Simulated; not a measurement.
# CH₆FNOSi: single points with varied inputs

Aim: run CH₆FNOSi under a spread of inputs, and see what each costs and gives.

Computed with an electronic-structure code, Gaussian basis. Level: the settings change from run to run.

## 1. The relaxed structure

The geometry comes from an earlier relaxation with PBE0-D4 in a triple-zeta def2 set; it is a stationary point, not always the lowest conformer.

11 atoms, charge 0, spin multiplicity 1.

Atoms are counted from 1 here; the program's logs count them from 0.

Bond lengths: N1–Si2 1.693 Å, N1–H6 1.005 Å, N1–H7 1.008 Å, Si2–F3 1.607 Å, Si2–C4 1.878 Å, Si2–H8 1.482 Å, C4–O5 1.423 Å, C4–H9 1.099 Å, C4–H10 1.098 Å, O5–H11 0.960 Å. Angles: Si2–N1–H6 123.4°, Si2–N1–H7 118.6°, H6–N1–H7 112.7°, N1–Si2–F3 114.4°, N1–Si2–C4 106.7°, N1–Si2–H8 110.5°, F3–Si2–C4 108.1°, F3–Si2–H8 104.6°, C4–Si2–H8 112.7°, Si2–C4–O5 107.8°, Si2–C4–H9 108.8°, Si2–C4–H10 109.7°, O5–C4–H9 111.5°, O5–C4–H10 111.7°, H9–C4–H10 107.3°, C4–O5–H11 108.9°.

## 2. BHLYP/def2-SVPD

Options: charge -1, multiplicity 2, high accuracy.

in.yaml

```yaml
crystal:
  periodic: [false, false, false]
  atoms:
    - {symbol: N, position_ang: [-0.444034, 1.658509, 0.060338]}
    - {symbol: Si, position_ang: [-0.964307, 0.050770, -0.034959]}
    - {symbol: F, position_ang: [-1.719167, -0.481004, 1.279912]}
    - {symbol: C, position_ang: [0.571654, -0.999404, -0.291307]}
    - {symbol: O, position_ang: [1.608678, -0.458060, 0.518839]}
    - {symbol: H, position_ang: [-1.072398, 2.442387, 0.099629]}
    - {symbol: H, position_ang: [0.445674, 1.852161, 0.492676]}
    - {symbol: H, position_ang: [-1.955160, -0.110133, -1.125134]}
    - {symbol: H, position_ang: [0.840304, -0.979498, -1.357254]}
    - {symbol: H, position_ang: [0.354167, -2.043583, -0.028704]}
    - {symbol: H, position_ang: [2.399990, -0.989247, 0.406663]}
basis:
  gaussian: {orbitals: def2-SVPD}
total_charge: -1
magnetization: {spin_polarized: true, initial_magnetization: 1}
hamiltonian: {xc: {name: BHLYP}}
accuracy: high
output: {forces: true}
```

Command:

```sh
$ dft run in.yaml --threads 4 --pin off --events-out ev --progress --plain --max-ram 10444MiB
```

The program printed (excerpt; [...] marks lines left out):

```text
Functional definition: BHLYP
  name "BHLYP"
  cite "Becke, J. Chem. Phys. 98, 1372 (1993) doi:10.1063/1.464304"
  cite "Becke, Phys. Rev. A 38, 3098 (1988) doi:10.1103/PhysRevA.38.3098"
  cite "Lee, Yang & Parr, Phys. Rev. B 37, 785 (1988) doi:10.1103/PhysRevB.37.785"
[...]
3195 factors; integrals over basis functions are off by at most 3.7e-9 eV
[...]
mean field -15256.06187304 eV, -560.6499329039 hartree, gradient 6.7e-8 eV, S^2 0.750378; 4 other end points of the search recorded, 0 dependent functions left out
[...]
reference -15256.06190031 eV, -560.6499339062 hartree; 26, 25 occupied and 132, 133 virtual orbitals, 3195 factors
Total energy: -15256.06190031 eV, -560.6499339062 hartree
Atom 0 at    -0.444034     1.658509     0.060338 Å, force    -0.091117     0.512088     0.104443 eV/Å
Atom 1 at    -0.964307     0.050770    -0.034959 Å, force     1.271251    -0.116915    -1.057708 eV/Å
Atom 2 at    -1.719167    -0.481004     1.279912 Å, force    -0.846412    -0.424837     0.991231 eV/Å
Atom 3 at     0.571654    -0.999404    -0.291307 Å, force    -0.477794     0.425308     0.278433 eV/Å
Atom 4 at     1.608678    -0.458060     0.518839 Å, force    -0.776913     0.009344    -0.301602 eV/Å
Atom 5 at    -1.072398     2.442387     0.099629 Å, force    -0.097011     0.111167    -0.062009 eV/Å
Atom 6 at     0.445674     1.852161     0.492676 Å, force     0.052731    -0.103348    -0.054705 eV/Å
Atom 7 at    -1.955160    -0.110133    -1.125134 Å, force    -0.017414    -0.005995     0.120213 eV/Å
Atom 8 at     0.840304    -0.979498    -1.357254 Å, force     0.134428    -0.024112    -0.038157 eV/Å
Atom 9 at     0.354167    -2.043583    -0.028704 Å, force     0.127362    -0.063496     0.009963 eV/Å
Atom 10 at     2.399990    -0.989247     0.406663 Å, force     0.720889    -0.319204     0.009898 eV/Å
Dipole moment:    -1.015675     0.231451    -0.234270 e Å
```

It took 8 s on 4 threads of AMD EPYC 9R45, shared host; peak memory 0.98 GiB.

Largest force 1.658 eV/Å, ⟨S²⟩ 0.750.

## 3. CAM-B3LYP/pcseg-2

Options: atoms shaken by 0.03 Å, a grid of angular degree 23, finite nuclei.

in.yaml

```yaml
crystal:
  periodic: [false, false, false]
  atoms:
    - {symbol: N, position_ang: [-0.388720, 1.657926, 0.089844]}
    - {symbol: Si, position_ang: [-0.945642, 0.073486, -0.011712]}
    - {symbol: F, position_ang: [-1.705803, -0.452942, 1.274653]}
    - {symbol: C, position_ang: [0.633571, -0.975142, -0.332594]}
    - {symbol: O, position_ang: [1.599336, -0.416820, 0.516666]}
    - {symbol: H, position_ang: [-1.016023, 2.475061, 0.121411]}
    - {symbol: H, position_ang: [0.442972, 1.860685, 0.553170]}
    - {symbol: H, position_ang: [-1.960464, -0.113703, -1.127941]}
    - {symbol: H, position_ang: [0.790235, -0.968143, -1.330997]}
    - {symbol: H, position_ang: [0.341292, -2.028960, -0.012663]}
    - {symbol: H, position_ang: [2.403688, -0.991236, 0.395982]}
basis:
  gaussian: {orbitals: pcseg-2, final_grid: {core_spheres: 8, valence_spheres: 7, degree: 23}, nuclear_model: gaussian}
hamiltonian: {xc: {name: CAM-B3LYP}}
output: {forces: true}
```

Same command.

The program printed (excerpt; [...] marks lines left out):

```text
Functional definition: CAM-B3LYP
  name "CAM-B3LYP"
  cite "Yanai, Tew & Handy, Chem. Phys. Lett. 393, 51 (2004) doi:10.1016/j.cplett.2004.06.011"
  cite "Iikura, Tsuneda, Yanai & Hirao, J. Chem. Phys. 115, 3540 (2001) doi:10.1063/1.1383587"
  cite "Becke, Phys. Rev. A 38, 3098 (1988) doi:10.1103/PhysRevA.38.3098"
  cite "Lee, Yang & Parr, Phys. Rev. B 37, 785 (1988) doi:10.1103/PhysRevB.37.785"
  cite "Vosko, Wilk & Nusair, Can. J. Phys. 58, 1200 (1980) doi:10.1139/p80-159"
[...]
  # Exact exchange under (alpha + beta erf(omega r))/r, Becke's under what is left of 1/r.
[...]
1216 factors; their error is unknown
314 factors; integrals over basis functions are off by at most 1.0e-5 eV
[...]
mean field -15270.06112998 eV, -561.1643961076 hartree, gradient 2.7e-5 eV, S^2 0.000000; 0 other end points of the search recorded, 0 dependent functions left out
[...]
Atom 1 at    -0.945642     0.073486    -0.011712 Å, force     0.310533    -0.572212    -1.449947 eV/Å
Atom 2 at    -1.705803    -0.452942     1.274653 Å, force    -0.194202    -0.204747     0.543972 eV/Å
Atom 3 at     0.633571    -0.975142    -0.332594 Å, force    -3.580751    -0.817456     3.980984 eV/Å
Atom 4 at     1.599336    -0.416820     0.516666 Å, force     2.359640    -1.283673    -0.534062 eV/Å
Atom 5 at    -1.016023     2.475061     0.121411 Å, force     0.537104    -0.890336    -0.104958 eV/Å
Atom 6 at     0.442972     1.860685     0.553170 Å, force     1.575890     0.188820     0.734859 eV/Å
Atom 7 at    -1.960464    -0.113703    -1.127941 Å, force     0.486605     0.236516     0.540305 eV/Å
Atom 8 at     0.790235    -0.968143    -1.330997 Å, force     1.214977     0.098889    -3.223943 eV/Å
Atom 9 at     0.341292    -2.028960    -0.012663 Å, force     0.563087     0.974335    -0.434133 eV/Å
Atom 10 at     2.403688    -0.991236     0.395982 Å, force    -1.039639     1.239842     0.537667 eV/Å
Dipole moment:     0.317120     0.020262    -0.241237 e Å
```

Run time: 1.6 s. Hardware: 4 threads of AMD EPYC 9R45, shared host; peak memory 0.7 GiB.

Largest force 5.416 eV/Å, dipole 1.92 D.

## 4. r2SCAN/x2c-TZVPPall

Options: density fitting with cc-pVTZ-jkfit, D3(BJ) dispersion.

in.yaml

```yaml
crystal:
  periodic: [false, false, false]
  atoms:
    - {symbol: N, position_ang: [-0.444034, 1.658509, 0.060338]}
    - {symbol: Si, position_ang: [-0.964307, 0.050770, -0.034959]}
    - {symbol: F, position_ang: [-1.719167, -0.481004, 1.279912]}
    - {symbol: C, position_ang: [0.571654, -0.999404, -0.291307]}
    - {symbol: O, position_ang: [1.608678, -0.458060, 0.518839]}
    - {symbol: H, position_ang: [-1.072398, 2.442387, 0.099629]}
    - {symbol: H, position_ang: [0.445674, 1.852161, 0.492676]}
    - {symbol: H, position_ang: [-1.955160, -0.110133, -1.125134]}
    - {symbol: H, position_ang: [0.840304, -0.979498, -1.357254]}
    - {symbol: H, position_ang: [0.354167, -2.043583, -0.028704]}
    - {symbol: H, position_ang: [2.399990, -0.989247, 0.406663]}
basis:
  gaussian: {orbitals: x2c-TZVPPall, fitting: {mean_field: cc-pVTZ-jkfit}}
hamiltonian: {xc: {name: r2SCAN}, dispersion: d3bj}
```

Launched as before.

The program printed (excerpt; [...] marks lines left out):

```text
Warning: the engine holds no damping parameters fitted to this dispersion correction and functional, so the run takes those fitted to r2scan beside the three-body term, which d3bj leaves out (hamiltonian.dispersion, under Limitations)
Functional definition: r2SCAN
  name "r2SCAN"
  cite "Furness, Kaplan, Ning, Perdew & Sun, J. Phys. Chem. Lett. 11, 8208 (2020) doi:10.1021/acs.jpclett.0c02405"
  cite "Furness, Kaplan, Ning, Perdew & Sun, J. Phys. Chem. Lett. 11, 9248 (2020) doi:10.1021/acs.jpclett.0c03077"
  parent r2scan
[...]
617 factors; integrals over basis functions are off by at most 9.9e-1 eV
[...]
mean field -15289.67202134 eV, -561.8850830723 hartree, gradient 4.5e-5 eV, S^2 0.000000; 0 other end points of the search recorded, 0 dependent functions left out
reference -15289.67203289 eV, -561.8850834969 hartree; 25, 25 occupied and 225, 225 virtual orbitals, 617 factors
Total energy: -15289.72986375 eV, -561.8872087417 hartree
Relativity: scalar
```

It took 1.3 s on 4 threads of AMD EPYC 9R45, shared host; peak memory 0.36 GiB.

## 5. rPW86-PBE/x2c-TZVPPall

This run has D3(BJ) with three-body dispersion.

Changes to in.yaml since step 4:

```diff
@@ -15,3 +15,4 @@
 basis:
-  gaussian: {orbitals: x2c-TZVPPall, fitting: {mean_field: cc-pVTZ-jkfit}}
-hamiltonian: {xc: {name: r2SCAN}, dispersion: d3bj}
+  gaussian: {orbitals: x2c-TZVPPall}
+hamiltonian: {xc: {name: rPW86-PBE}, dispersion: d3bjatm}
+output: {forces: true}
```

Launched as before.

The program printed (excerpt; [...] marks lines left out):

```text
Functional definition: rPW86-PBE
  name "rPW86-PBE"
  cite "Murray, Lee & Langreth, J. Chem. Theory Comput. 5, 2754 (2009) doi:10.1021/ct900365q"
  cite "Perdew, Burke & Ernzerhof, Phys. Rev. Lett. 77, 3865 (1996) doi:10.1103/PhysRevLett.77.3865"
  parent pbe
[...]
1298 factors; their error is unknown
[...]
mean field -15316.08616557 eV, -562.8557849686 hartree, gradient 2.9e-5 eV, S^2 0.000000; 0 other end points of the search recorded, 0 dependent functions left out
[...]
reference -15316.08627452 eV, -562.8557889723 hartree; 25, 25 occupied and 225, 225 virtual orbitals, 1298 factors
Total energy: -15316.29491101 eV, -562.8634562221 hartree
Relativity: scalar
Atom 0 at    -0.444034     1.658509     0.060338 Å, force     0.083108     0.206430    -0.110020 eV/Å
Atom 1 at    -0.964307     0.050770    -0.034959 Å, force    -0.003656    -0.066108    -0.579030 eV/Å
Atom 2 at    -1.719167    -0.481004     1.279912 Å, force    -0.397946    -0.277884     0.668147 eV/Å
Atom 3 at     0.571654    -0.999404    -0.291307 Å, force    -0.365032    -0.316173    -0.404893 eV/Å
Atom 4 at     1.608678    -0.458060     0.518839 Å, force     0.264660     0.521605     0.509344 eV/Å
Atom 5 at    -1.072398     2.442387     0.099629 Å, force    -0.126453     0.209754     0.018241 eV/Å
Atom 6 at     0.445674     1.852161     0.492676 Å, force     0.200515     0.084441     0.099596 eV/Å
Atom 7 at    -1.955160    -0.110133    -1.125134 Å, force    -0.022019     0.007165    -0.043894 eV/Å
Atom 8 at     0.840304    -0.979498    -1.357254 Å, force     0.021757    -0.025001    -0.129750 eV/Å
Atom 9 at     0.354167    -2.043583    -0.028704 Å, force    -0.030812    -0.121092     0.003359 eV/Å
Atom 10 at     2.399990    -0.989247     0.406663 Å, force     0.375879    -0.223137    -0.031101 eV/Å
Dipole moment:     0.330749     0.024407    -0.239345 e Å
```

It took 2.2 s on 4 threads of AMD EPYC 9R45, shared host; peak memory 0.38 GiB.

Largest force 0.826 eV/Å, dipole 1.96 D.

## 6. RPBE/def2-SVPD

Set apart from the defaults: atoms shaken by 0.03 Å, D3(BJ) with three-body dispersion, high accuracy.

in.yaml

```yaml
crystal:
  periodic: [false, false, false]
  atoms:
    - {symbol: N, position_ang: [-0.452860, 1.681531, 0.030771]}
    - {symbol: Si, position_ang: [-0.973009, 0.042998, -0.017283]}
    - {symbol: F, position_ang: [-1.727605, -0.500866, 1.237839]}
    - {symbol: C, position_ang: [0.581208, -0.970548, -0.310671]}
    - {symbol: O, position_ang: [1.588699, -0.474807, 0.525520]}
    - {symbol: H, position_ang: [-1.092400, 2.422835, 0.146455]}
    - {symbol: H, position_ang: [0.456262, 1.823159, 0.480013]}
    - {symbol: H, position_ang: [-1.934745, -0.097513, -1.097721]}
    - {symbol: H, position_ang: [0.797541, -0.991783, -1.375506]}
    - {symbol: H, position_ang: [0.351746, -2.020079, -0.069789]}
    - {symbol: H, position_ang: [2.340616, -0.975677, 0.428169]}
basis:
  gaussian: {orbitals: def2-SVPD}
hamiltonian: {xc: {name: RPBE}, dispersion: d3bjatm}
accuracy: high
output: {forces: true}
```

The command is unchanged.

The program printed (excerpt; [...] marks lines left out):

```text
Functional definition: RPBE
  name "RPBE"
  cite "Hammer, Hansen & Nørskov, Phys. Rev. B 59, 7413 (1999) doi:10.1103/PhysRevB.59.7413"
  cite "Perdew, Burke & Ernzerhof, Phys. Rev. Lett. 77, 3865 (1996) doi:10.1103/PhysRevLett.77.3865"
[...]
3184 factors; integrals over basis functions are off by at most 3.8e-9 eV
[...]
mean field -15259.56875703 eV, -560.7788085135 hartree, gradient 2.8e-8 eV, S^2 0.000000; 0 other end points of the search recorded, 0 dependent functions left out
[...]
reference -15259.56876158 eV, -560.7788086807 hartree; 25, 25 occupied and 133, 133 virtual orbitals, 3184 factors
Total energy: -15260.70792381 eV, -560.8206721206 hartree
Atom 0 at    -0.452860     1.681531     0.030771 Å, force     1.212328    -1.170257     0.032999 eV/Å
Atom 1 at    -0.973009     0.042998    -0.017283 Å, force     1.847946     1.268561    -2.841728 eV/Å
Atom 2 at    -1.727605    -0.500866     1.237839 Å, force    -1.758372    -1.282431     3.236247 eV/Å
Atom 3 at     0.581208    -0.970548    -0.310671 Å, force    -1.127233    -0.577396     0.307011 eV/Å
Atom 4 at     1.588699    -0.474807     0.525520 Å, force    -2.075670     2.552716     0.768843 eV/Å
Atom 5 at    -1.092400     2.422835     0.146455 Å, force    -0.849921     1.282084     0.226089 eV/Å
Atom 6 at     0.456262     1.823159     0.480013 Å, force    -0.171067     0.241416    -0.031862 eV/Å
Atom 7 at    -1.934745    -0.097513    -1.097721 Å, force    -0.578195    -0.138831    -0.683194 eV/Å
Atom 8 at     0.797541    -0.991783    -1.375506 Å, force     0.494608     0.342594    -0.863652 eV/Å
Atom 9 at     0.351746    -2.020079    -0.069789 Å, force    -0.188380    -0.477423     0.181515 eV/Å
Atom 10 at     2.340616    -0.975677     0.428169 Å, force     3.193957    -2.041031    -0.332269 eV/Å
Dipole moment:     0.308764    -0.023772    -0.178176 e Å
```

It took 3.3 s on 4 threads of AMD EPYC 9R45, shared host; peak memory 0.67 GiB.

Largest force 3.900 eV/Å, dipole 1.72 D.

[end of part 1 of 2]
